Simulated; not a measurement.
**Sn: stress in a strained cell**

Sn is deformed so: zz strain of +2 %. What stress and forces result, by LAPW, PAW and all-electron datasets made for the crystal?

Method: DFT PBEsol, scalar-relativistic.

### 1 The starting structure

It takes space group I4/mmm (No. 139, tetragonal). The conventional cell has a = 3.182 Å, b = 3.182 Å, c = 5.831 Å, α = 90.00°, β = 90.00°, γ = 90.00°. Sn (site symmetry 4/mmm) is surrounded by 4 Sn at 3.18 Å.

Coordinates:

```
Sn
1.0
    -1.59075    1.59075    2.91565
     1.59075   -1.59075    2.91565
     1.59075    1.59075   -2.91565
Sn
1
Direct
  0.00000 0.00000 0.00000
```

### 2 After the deformation

Space group I4/mmm before, I4/mmm after.

### 3 Full-potential LAPW

Input file input.yaml:

```yaml
crystal:
  lattice:
    - [-1.59075, 1.59075, 2.973963]
    - [1.59075, -1.59075, 2.973963]
    - [1.59075, 1.59075, -2.973963]
  atoms:
    - { symbol: Sn, position: [0.0, 0.0, 0.0] }
kpoints:
  mp_grid: { grid: [18, 18, 18] }
  band_path:
    path:
      - [0.0, 0.0, 0.0]
      - [0.0, 0.0, 0.5]
      - [0.25, 0.25, 0.25]
      - [0.0, 0.5, 0.0]
      - [0.0, 0.0, 0.0]
      - [0.5, 0.5, -0.5]
      - [0.3215274513, 0.6784725487, -0.3215274513]
      - [-0.3215274513, 0.3215274513, 0.3215274513]
      - [0.0, 0.0, 0.0]
    npoints: 5
scf:
  occupations: { method: fermi_dirac, width: 0.03 }
hamiltonian:
  xc: pbesol
  pseudopotentials: { kind: all_electron, lapw: { basis_error: 0.001 } }
output:
  forces: true
  stress: true
  eigenvalues: true
```

The run is started by

```bash
$ dft run input.yaml --threads 1 --pin off --max-ram 3072MiB --backend cpu --events-out ev --progress --plain --runs-dir out
```

Log, shortened:

```text
LAPW: plane waves up to 6.981 Å⁻¹, error target 1.0e-3 eV per atom; small_component_spin mean_spin; Sn in spheres of 1.591 Å, 22 of its electrons in bands, Dirac shells []
[...]
Pseudopotentials: kind: all_electron
Pseudopotential: Sn, LAPW, valence charge 22, Koelling and Harmon's equation, gaussian nucleus
Functional definition: PBEsol
[...]
Crystal: 1 atoms, lattice volume = 30.102 Å³
Basis set: ecut = 185.6692756462155 eV, 179 PW (Γ), FFT grids on a1+a3, a2+a3, a3, exchange–correlation at level 2
Bands: 15, of which v1, the nominal top of the filled ones, is band 11 counted from 1 (10 counted from 0)
Symmetry: 16 space group operations
Space group: I4/mmm (ITA 139), of the structure as read, at distance tolerance 3.1e-5 Å
k-points: 480 of 5832
[...]
SCF iter   1: F=—  HF=-168014.921995 eV  |F-HF|=—  |Δ(HF+E_count)|=         —  Δρ=7.52e-3  dr2=1.60e-2  ethr=7.24e-5  ⟨swp⟩=3.1  Hψ=50443  notcnv=0
[...]
SCF iter   8: F=-168014.905478 eV  HF=-168014.905478 eV  |F-HF|=2.62e-9  |Δ(HF+E_count)|=   4.28e-9  Δρ=4.68e-6  dr2=6.42e-9  ethr=5.28e-10  ⟨swp⟩=2.0  Hψ=20682  notcnv=0
[...]
NSCF: frozen V_eff on 41 k-points
SCF converged after 8 iterations
Free energy (F): -168014.905478 eV
[...]
E sigma→0 (E₀):  -168014.904596 eV
Entropy (-TS):   -0.001764 eV (-1.764 meV/atom)
Fermi energy:    11.933761 eV
[...]
--- Forces (eV/Å), atoms counted from 1 ---
  atom   1  Sn    -0.00000000     0.00000000    -0.00000000
[...]
--- Stress (GPa, compression-positive) ---
       -3.706367      -0.000000       0.000000
       -0.000000      -3.706367       0.000000
        0.000000       0.000000      -6.339102
  P = ⅓ Tr σ = -4.5839 GPa (-45.839 kbar)
--- Band table (eV; the first three rows and the last of 480) ---
  k-point 0: bands = ["-117.3293", "-73.1817", "-73.1470", "-73.1470", "-9.6278", "-9.5441", "-9.4506", "-9.4506", "-9.3681", "1.4547", "17.2819", "19.0757", "19.0757", "21.9060", "22.8593"]
[...]
```

Run time: 38 s. Hardware: 1 thread of Arm Neoverse V1, shared host; peak memory 0.52 GiB.

Result: pressure -4.58 GPa; no gap.

### 4 PAW with frozen cores

Input file input.yaml:

```yaml
crystal:
  lattice:
    - [-1.59075, 1.59075, 2.973963]
    - [1.59075, -1.59075, 2.973963]
    - [1.59075, 1.59075, -2.973963]
  atoms:
    - { symbol: Sn, position: [0.0, 0.0, 0.0] }
kpoints:
  mp_grid: { grid: [18, 18, 18] }
scf:
  occupations: { method: fermi_dirac, width: 0.03 }
hamiltonian:
  xc: pbesol
  pseudopotentials: { kind: paw }
output:
  forces: true
  stress: true
  eigenvalues: true
  efg: { contact_densities: true }
```

The run is started by

```bash
$ dft run input.yaml --threads 1 --pin off --max-ram 3072MiB --backend cpu --events-out ev --progress --plain --runs-dir out
```

Log, shortened:

```text
Sn: output.efg is read without spin–orbit coupling, which moves field gradients at and beside such atoms by some per cent and up to a factor of two; PAW files take it under magnetization.noncollinear and magnetization.spin_orbit
[...]
Pseudopotentials: kind: paw
Pseudopotential: Sn, paw, valence charge 14, recommended cutoff 420 eV (normal)
[... 1 set-up line as earlier in the session ...]
[...]
Crystal: 1 atoms, lattice volume = 30.102 Å³
Basis set: ecut = 420 eV, 597 PW (Γ), exchange–correlation on 50×50×50 points (8 copies of the dense FFT grid, shifted against one another)
Bands: 11, of which v1, the nominal top of the filled ones, is band 7 counted from 1 (6 counted from 0)
[... 2 set-up lines as earlier in the session ...]
k-points: 480 of 5832
[...]
SCF converged after 6 iterations
Free energy (F): -5949.657738 eV
[...]
E sigma→0 (E₀):  -5949.656855 eV
Entropy (-TS):   -0.001765 eV (-1.765 meV/atom)
Fermi energy:    9.280304 eV
[...]
--- Forces (eV/Å), atoms counted from 1 ---
  atom   1  Sn     0.00000000     0.00000000    -0.00000000
[...]
--- Stress (GPa, compression-positive) ---
       -3.710697       0.000000       0.000000
        0.000000      -3.710697       0.000000
       -0.000000      -0.000000      -6.344697
  P = ⅓ Tr σ = -4.5887 GPa (-45.887 kbar)
--- PAW observables at the nuclei: V_zz in 10²¹ V/m², potentials from the cell's mean, atoms counted from 1 ---
  atom   1  Sn V_zz =    +9.332210   η = 0.0000   by run symmetry: allowed
            electrostatic potential = -8172.588881 V   contact ρ = 1234651.339872 e/Å³
--- Band table (eV; the first three rows and the last of 480) ---
  k-point 0: bands = ["-12.2825", "-12.2026", "-12.1082", "-12.1082", "-12.0228", "-1.1988", "14.6279", "16.4236", "16.4236", "19.2528", "20.2066"]
[...]
```

It took 11 s on 1 thread of Arm Neoverse V1, shared host; peak memory 0.45 GiB.

This run gives: pressure -4.59 GPa; no gap; Vzz Sn 9.33 (η = 0.00) (10²¹ V/m²).

### 5 All-electron PAW on datasets made for the crystal

input.yaml, as its differences from that of step 4:

```diff
@@ -13,3 +13,3 @@
   xc: pbesol
-  pseudopotentials: { kind: paw }
+  pseudopotentials: { kind: all_electron, datasets: crystal }
 output:
```

The run is started by

```bash
$ dft run input.yaml --threads 1 --pin off --max-ram 3072MiB --backend cpu --events-out ev --progress --plain --runs-dir out
```

Log, shortened:

```text
[...]
Sn: output.efg is read without spin–orbit coupling, which moves field gradients at and beside such atoms by some per cent and up to a factor of two; PAW files take it under magnetization.noncollinear and magnetization.spin_orbit
[...]
[... 1 set-up line as earlier in the session ...]
Pseudopotential: Sn, paw, valence charge 14, recommended cutoff 240 eV (normal), Koelling and Harmon's equation, gaussian nucleus
[... 1 set-up line as earlier in the session ...]
[...]
Crystal: 1 atoms, lattice volume = 30.102 Å³
Basis set: ecut = 240 eV, 255 PW (Γ), exchange–correlation on 40×40×40 points (8 copies of the dense FFT grid, shifted against one another)
Bands: 11, of which v1, the nominal top of the filled ones, is band 7 counted from 1 (6 counted from 0)
[... 2 set-up lines as earlier in the session ...]
k-points: 480 of 5832
[...]
In the spheres:  the bands' charges fall short by 9.1e-7 e at most (sound up to 1e-3)
Fermi energy:    11.933796 eV
[...]
  The terms above E_closure are by the made datasets' own strengths, without shells solved beside the bands.
--- Forces (eV/Å), atoms counted from 1 ---
  atom   1  Sn    -0.00000000    -0.00000000     0.00000000
[...]
--- Stress (GPa, compression-positive) ---
       -3.707333      -0.000000      -0.000000
       -0.000000      -3.707333       0.000000
        0.000000      -0.000000      -6.341111
  P = ⅓ Tr σ = -4.5853 GPa (-45.853 kbar)
--- PAW observables at the nuclei: V_zz in 10²¹ V/m², potentials from the cell's mean, atoms counted from 1 ---
  atom   1  Sn V_zz =    +9.531459   η = 0.0000   by run symmetry: allowed
            electrostatic potential = -8170.673387 V   contact ρ = 1234551.343589 e/Å³
--- Band table (eV; the first three rows and the last of 480) ---
  k-point 0: bands = ["-9.6284", "-9.5434", "-9.4502", "-9.4502", "-9.3686", "1.4548", "17.2822", "19.0757", "19.0757", "21.9060"]
[...]
```

It took 25 s on 1 thread of Arm Neoverse V1, shared host; peak memory 0.55 GiB.

Result: pressure -4.59 GPa; no gap; Vzz Sn 9.53 (η = 0.00) (10²¹ V/m²).

### 6 Side by side

Stress (GPa, compression positive):

```
          method     xx     yy     zz    yz    xz    xy
            LAPW  -3.71  -3.71  -6.34  0.00  0.00  0.00
             PAW  -3.71  -3.71  -6.34  0.00  0.00  0.00
crystal datasets  -3.71  -3.71  -6.34  0.00  0.00  0.00
```

```
          method  pressure (GPa)  Vzz Sn (10²¹ V/m²)  SCF cycles, all passes
            LAPW           -4.58                   –                       8
             PAW           -4.59                9.33                       6
crystal datasets           -4.59                9.53                       8
```

### 7 What came out

| quantity | value |
| --- | --- |
| pressure | LAPW -4.58, PAW -4.59, crystal datasets -4.59 GPa |
| largest shear or deviatoric stress (LAPW) | 1.76 GPa |

The largest part of the stress beyond the pressure is 1.76 GPa in size, in the zz component. No run of the undeformed cell stands beside it, so the pressure holds what the given cell had before the change. PAW: stress within 0.01 GPa of LAPW. Crystal datasets: stress within 0.01 GPa of LAPW.
